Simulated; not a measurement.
# C2H4O3Ti: one molecule under many settings

How do the results and run time of C2H4O3Ti respond when the settings are drawn wide?

The runs use an electronic-structure code, Gaussian basis; the settings change from run to run.

### Step 1. The molecule

An earlier PBE0-D4 in a triple-zeta def2 set relaxation fixed the geometry.

SMILES `C#[C][Ti]([OH])([OH])[OH]`, 10 atoms, charge 0, spin multiplicity 1.

Atoms are counted from 1 here; the program's logs count them from 0.

Bond lengths: C1–C2 1.214 Å, C1–H7 1.067 Å, C2–Ti3 2.048 Å, Ti3–O4 1.783 Å, Ti3–O5 1.777 Å, Ti3–O6 1.788 Å, O4–H8 0.958 Å, O5–H9 0.956 Å, O6–H10 0.959 Å. Angles: C2–C1–H7 179.7°, C1–C2–Ti3 179.7°, C2–Ti3–O4 106.4°, C2–Ti3–O5 105.8°, C2–Ti3–O6 109.3°, O4–Ti3–O5 114.0°, O4–Ti3–O6 109.6°, O5–Ti3–O6 111.4°, Ti3–O4–H8 134.7°, Ti3–O5–H9 143.1°, Ti3–O6–H10 130.0°.

### Step 2. PBE0-DH/cc-pVTZ

Set apart from the defaults: charge -1, multiplicity 2, high accuracy.

Contents of in.yaml:

```yaml
crystal:
  periodic: [false, false, false]
  atoms:
    - {symbol: C, position_ang: [1.338719, -1.734457, -1.500814]}
    - {symbol: C, position_ang: [0.780825, -0.917685, -0.796731]}
    - {symbol: Ti, position_ang: [-0.165843, 0.453411, 0.394517]}
    - {symbol: O, position_ang: [-0.365243, -0.317659, 1.989310]}
    - {symbol: O, position_ang: [-1.697822, 0.828500, -0.423071]}
    - {symbol: O, position_ang: [0.861749, 1.907463, 0.556049]}
    - {symbol: H, position_ang: [1.833077, -2.449663, -2.118745]}
    - {symbol: H, position_ang: [-0.731487, -1.147869, 2.295642]}
    - {symbol: H, position_ang: [-2.625713, 0.600351, -0.450187]}
    - {symbol: H, position_ang: [0.854737, 2.726310, 0.057029]}
basis:
  gaussian: {orbitals: cc-pVTZ}
total_charge: -1
magnetization: {spin_polarized: true, initial_magnetization: 1}
hamiltonian: {xc: {name: PBE0-DH}}
accuracy: high
```

Run with:

```bash
> dft run in.yaml --threads 4 --pin off --events-out ev --progress --plain --max-ram 11315MiB
```

Log:

```text
Functional definition: PBE0-DH
  name "PBE0-DH"
  cite "Brémond & Adamo, J. Chem. Phys. 135, 024106 (2011) doi:10.1063/1.3604569"
  cite "Perdew, Burke & Ernzerhof, Phys. Rev. Lett. 77, 3865 (1996) doi:10.1103/PhysRevLett.77.3865"
  parameter a = 1/2
  parameter c = 1/8
  exchange = (1 - a)*pbe_x + a*exact_x
  correlation = (1 - c)*pbe_c + c*(mp2_os + mp2_ss)
4788 factors; integrals over basis functions are off by at most 2.4e-8 eV
mean field evaluation 1: about -31368.7368 eV, gradient 5.2e1 eV
mean field evaluation 2: about -31368.8902 eV, gradient 5.1e1 eV
mean field evaluation 4: about -31377.6829 eV, gradient 2.3e1 eV
mean field evaluation 8: about -31380.2525 eV, gradient 9.9e-1 eV
mean field evaluation 16: about -31380.3105 eV, gradient 2.0e-1 eV
mean field evaluation 32: about -31380.3538 eV, gradient 7.8e-5 eV
mean field evaluation 64: about -31380.2317 eV, gradient 2.5e0 eV
mean field evaluation 96: about -31380.2256 eV, gradient 2.7e0 eV
mean field -31380.35377341 eV, -1153.2067308051 hartree, gradient 3.1e-8 eV, S^2 0.755811; 8 other end points of the search recorded, 0 dependent functions left out
10 core orbitals not correlated: weight in the atoms' cores, before any rotation towards them, 1.000 or more for the frozen orbitals, at most 0.000 for the correlated occupied ones
reference -31380.35377683 eV, -1153.2067309308 hartree; 22, 21 occupied and 242, 243 virtual orbitals, 4788 factors
second order -48.77521935 eV of doubles, -0.00000000 eV of singles
Total energy: -31386.45067925 eV, -1153.4307879620 hartree
```

Wall time 1.9 min (4 threads of Arm Neoverse V2, shared host); peak memory 2.8 GiB.

⟨S²⟩ 0.756.

### Step 3. MP2/aug-cc-pVDZ

Options: atoms shaken by 0.15 Å, correlated electrons set to outside_noble_gas.

Contents of in.yaml:

```yaml
crystal:
  periodic: [false, false, false]
  atoms:
    - {symbol: C, position_ang: [1.123892, -1.578632, -1.380813]}
    - {symbol: C, position_ang: [0.907877, -0.911130, -0.897049]}
    - {symbol: Ti, position_ang: [0.168767, 0.503331, 0.648857]}
    - {symbol: O, position_ang: [-0.318208, -0.127919, 2.082478]}
    - {symbol: O, position_ang: [-1.934242, 1.046786, -0.309064]}
    - {symbol: O, position_ang: [0.794810, 1.731857, 0.399672]}
    - {symbol: H, position_ang: [1.641801, -2.444037, -2.202245]}
    - {symbol: H, position_ang: [-0.869745, -1.045101, 2.343947]}
    - {symbol: H, position_ang: [-2.892068, 0.489401, -0.265740]}
    - {symbol: H, position_ang: [0.813243, 2.972511, -0.034745]}
basis:
  gaussian: {orbitals: aug-cc-pVDZ}
hamiltonian: {xc: {name: HF}}
correlation: {method: mp2, electrons: outside_noble_gas}
output: {forces: true}
```

Launched as before.

Log, shortened:

```text
Functional definition: HF
  name "HF"
  cite "Fock, Z. Phys. 61, 126 (1930) doi:10.1007/BF01340294"
  parent pbe
[...]
2078 factors; integrals over basis functions are off by at most 1.1e-3 eV
[...]
mean field -31300.54889246 eV, -1150.2739555239 hartree, gradient 2.4e-6 eV, S^2 0.000000; 0 other end points of the search recorded, 0 dependent functions left out
14 core orbitals not correlated: weight in the atoms' cores, before any rotation towards them, 0.931 or more for the frozen orbitals, at most 0.036 for the correlated occupied ones
reference -31300.54889246 eV, -1150.2739555239 hartree; 17, 17 occupied and 179, 179 virtual orbitals, 2078 factors
second order -27.30892031 eV of doubles, -0.00000000 eV of singles
[...]
Total energy: -31327.85781278 eV, -1151.2775398348 hartree
Atom 0 at     1.123892    -1.578632    -1.380813 Å, force    33.822458   -98.230816   -73.233078 eV/Å
Atom 1 at     0.907877    -0.911130    -0.897049 Å, force   -31.504421    95.881839    71.151625 eV/Å
Atom 2 at     0.168767     0.503331     0.648857 Å, force   -13.949607   -22.658203    -6.153104 eV/Å
Atom 3 at    -0.318208    -0.127919     2.082478 Å, force    -3.770338    -6.205860     8.602080 eV/Å
Atom 4 at    -1.934242     1.046786    -0.309064 Å, force    -1.056419    -2.217453     1.042457 eV/Å
Atom 5 at     0.794810     1.731857     0.399672 Å, force    12.252967    29.756761    -6.016672 eV/Å
Atom 6 at     1.641801    -2.444037    -2.202245 Å, force    -2.371843     3.096745     3.340180 eV/Å
Atom 7 at    -0.869745    -1.045101     2.343947 Å, force     2.245738     3.754840    -0.930501 eV/Å
Atom 8 at    -2.892068     0.489401    -0.265740 Å, force     4.257196     1.978780     0.152207 eV/Å
Atom 9 at     0.813243     2.972511    -0.034745 Å, force     0.074269    -5.156633     2.044806 eV/Å
Dipole moment:     0.631544     0.378644     0.564166 e Å
```

It took 13 s on 4 threads of Arm Neoverse V2, shared host; peak memory 0.8 GiB.

Largest force 127.108 eV/Å, dipole 4.46 D.

### Step 4. PBEsol/def2-TZVP

This run has unrestricted orbitals, atoms shaken by 0.08 Å, a grid of angular degree 47, D4 dispersion.

Contents of in.yaml:

```yaml
crystal:
  periodic: [false, false, false]
  atoms:
    - {symbol: C, position_ang: [1.391662, -1.654853, -1.429838]}
    - {symbol: C, position_ang: [0.709096, -0.927422, -0.811394]}
    - {symbol: Ti, position_ang: [-0.081529, 0.310135, 0.319274]}
    - {symbol: O, position_ang: [-0.523746, -0.210223, 2.026131]}
    - {symbol: O, position_ang: [-1.631788, 0.891506, -0.368221]}
    - {symbol: O, position_ang: [0.797608, 1.963606, 0.551176]}
    - {symbol: H, position_ang: [1.862627, -2.451024, -2.074690]}
    - {symbol: H, position_ang: [-0.830412, -1.092169, 2.191522]}
    - {symbol: H, position_ang: [-2.699303, 0.658424, -0.588260]}
    - {symbol: H, position_ang: [0.754003, 2.821658, 0.023278]}
basis:
  gaussian: {orbitals: def2-TZVP, final_grid: {core_spheres: 20, valence_spheres: 16, degree: 47}}
magnetization: {spin_polarized: true, initial_magnetization: 0}
hamiltonian: {xc: {name: PBEsol}, dispersion: d4}
output: {forces: true}
```

Same command.

Log, shortened:

```text
Functional definition: PBEsol
  name "PBEsol"
  cite "Perdew et al., Phys. Rev. Lett. 100, 136406 (2008) doi:10.1103/PhysRevLett.100.136406"
  cite "Perdew, Burke & Ernzerhof, Phys. Rev. Lett. 77, 3865 (1996) doi:10.1103/PhysRevLett.77.3865"
  parent pbesol
[...]
1402 factors; their error is unknown
[...]
mean field -31330.48836939 eV, -1151.3742110073 hartree, gradient 9.6e-6 eV, S^2 0.000000; 0 other end points of the search recorded, 0 dependent functions left out
[...]
reference -31330.48842336 eV, -1151.3742129906 hartree; 31, 31 occupied and 193, 193 virtual orbitals, 1402 factors
Total energy: -31330.56595397 eV, -1151.3770621881 hartree
Atom 0 at     1.391662    -1.654853    -1.429838 Å, force     3.660387    -5.171906    -4.266385 eV/Å
Atom 1 at     0.709096    -0.927422    -0.811394 Å, force    -1.402906     1.086366     0.839267 eV/Å
Atom 2 at    -0.081529     0.310135     0.319274 Å, force    -2.362117     5.618590     3.695075 eV/Å
Atom 3 at    -0.523746    -0.210223     2.026131 Å, force     0.938710     0.836248    -0.961271 eV/Å
Atom 4 at    -1.631788     0.891506    -0.368221 Å, force    -4.043704    -1.373156    -1.413045 eV/Å
Atom 5 at     0.797608     1.963606     0.551176 Å, force    -0.217201    -0.339195    -1.055914 eV/Å
Atom 6 at     1.862627    -2.451024    -2.074690 Å, force    -0.420748     1.254083     0.973122 eV/Å
Atom 7 at    -0.830412    -1.092169     2.191522 Å, force    -0.488401    -1.266559     0.372538 eV/Å
Atom 8 at    -2.699303     0.658424    -0.588260 Å, force     4.426825     0.881255     1.036266 eV/Å
Atom 9 at     0.754003     2.821658     0.023278 Å, force    -0.090844    -1.525726     0.780347 eV/Å
Dipole moment:    -0.311638    -0.434439    -0.450561 e Å
```

Wall time 8.5 s (4 threads of Arm Neoverse V2, shared host).

Largest force 7.639 eV/Å, dipole 3.36 D, ⟨S²⟩ 0.000.

### Step 5. B2GP-PLYP/def2-SVPD

Set apart from the defaults: multiplicity 3, atoms shaken by 0.03 Å, a grid of angular degree 23.

Contents of in.yaml:

```yaml
crystal:
  periodic: [false, false, false]
  atoms:
    - {symbol: C, position_ang: [1.429513, -1.733275, -1.486110]}
    - {symbol: C, position_ang: [0.737310, -0.928875, -0.800360]}
    - {symbol: Ti, position_ang: [-0.164378, 0.465274, 0.390206]}
    - {symbol: O, position_ang: [-0.369613, -0.270693, 2.009038]}
    - {symbol: O, position_ang: [-1.660325, 0.795944, -0.396841]}
    - {symbol: O, position_ang: [0.806816, 1.891151, 0.531845]}
    - {symbol: H, position_ang: [1.826141, -2.417363, -2.080770]}
    - {symbol: H, position_ang: [-0.710702, -1.119976, 2.290329]}
    - {symbol: H, position_ang: [-2.562518, 0.633808, -0.447441]}
    - {symbol: H, position_ang: [0.864401, 2.725184, 0.054644]}
basis:
  gaussian: {orbitals: def2-SVPD, final_grid: {core_spheres: 8, valence_spheres: 7, degree: 23}}
magnetization: {spin_polarized: true, initial_magnetization: 2}
hamiltonian: {xc: {name: B2GP-PLYP}}
output: {forces: true}
```

Launched as before.

Log, shortened:

```text
Functional definition: B2GP-PLYP
  name "B2GP-PLYP"
  cite "Karton, Tarnopolsky, Lamère, Schatz & Martin, J. Phys. Chem. A 112, 12868 (2008) doi:10.1021/jp801805p"
  cite "Becke, Phys. Rev. A 38, 3098 (1988) doi:10.1103/PhysRevA.38.3098"
  cite "Lee, Yang & Parr, Phys. Rev. B 37, 785 (1988) doi:10.1103/PhysRevB.37.785"
[...]
1743 factors; integrals over basis functions are off by at most 1.0e-3 eV
[...]
mean field -31355.36852126 eV, -1152.2885397243 hartree, gradient 6.2e-6 eV, S^2 2.010509; 6 other end points of the search recorded, 0 dependent functions left out
10 core orbitals not correlated: weight in the atoms' cores, before any rotation towards them, 1.000 or more for the frozen orbitals, at most 0.000 for the correlated occupied ones
reference -31355.36867043 eV, -1152.2885452059 hartree; 22, 20 occupied and 143, 145 virtual orbitals, 1743 factors
[...]
Atom 0 at     1.429513    -1.733275    -1.486110 Å, force     0.780568    -0.856012    -0.530451 eV/Å
Atom 1 at     0.737310    -0.928875    -0.800360 Å, force    -2.788058     4.086258     3.445838 eV/Å
Atom 2 at    -0.164378     0.465274     0.390206 Å, force     0.937423    -2.389910    -0.775166 eV/Å
Atom 3 at    -0.369613    -0.270693     2.009038 Å, force    -0.286806    -0.232175     0.777732 eV/Å
Atom 4 at    -1.660325     0.795944    -0.396841 Å, force     0.461546     0.738470    -0.577012 eV/Å
Atom 5 at     0.806816     1.891151     0.531845 Å, force     1.325723     1.965039     0.098278 eV/Å
Atom 6 at     1.826141    -2.417363    -2.080770 Å, force     1.933383    -2.783220    -2.520837 eV/Å
Atom 7 at    -0.710702    -1.119976     2.290329 Å, force     0.075143    -0.126536     0.176023 eV/Å
Atom 8 at    -2.562518     0.633808    -0.447441 Å, force    -2.521319    -0.352114    -0.237889 eV/Å
Atom 9 at     0.864401     2.725184     0.054644 Å, force     0.082396    -0.049800     0.143484 eV/Å
Dipole moment:    -0.272098    -0.191627    -0.356660 e Å
```

Run time: 39 s. Hardware: 4 threads of Arm Neoverse V2, shared host; peak memory 1 GiB.

Largest force 6.029 eV/Å, dipole 2.34 D, ⟨S²⟩ 2.011.

[end of part 1 of 2]
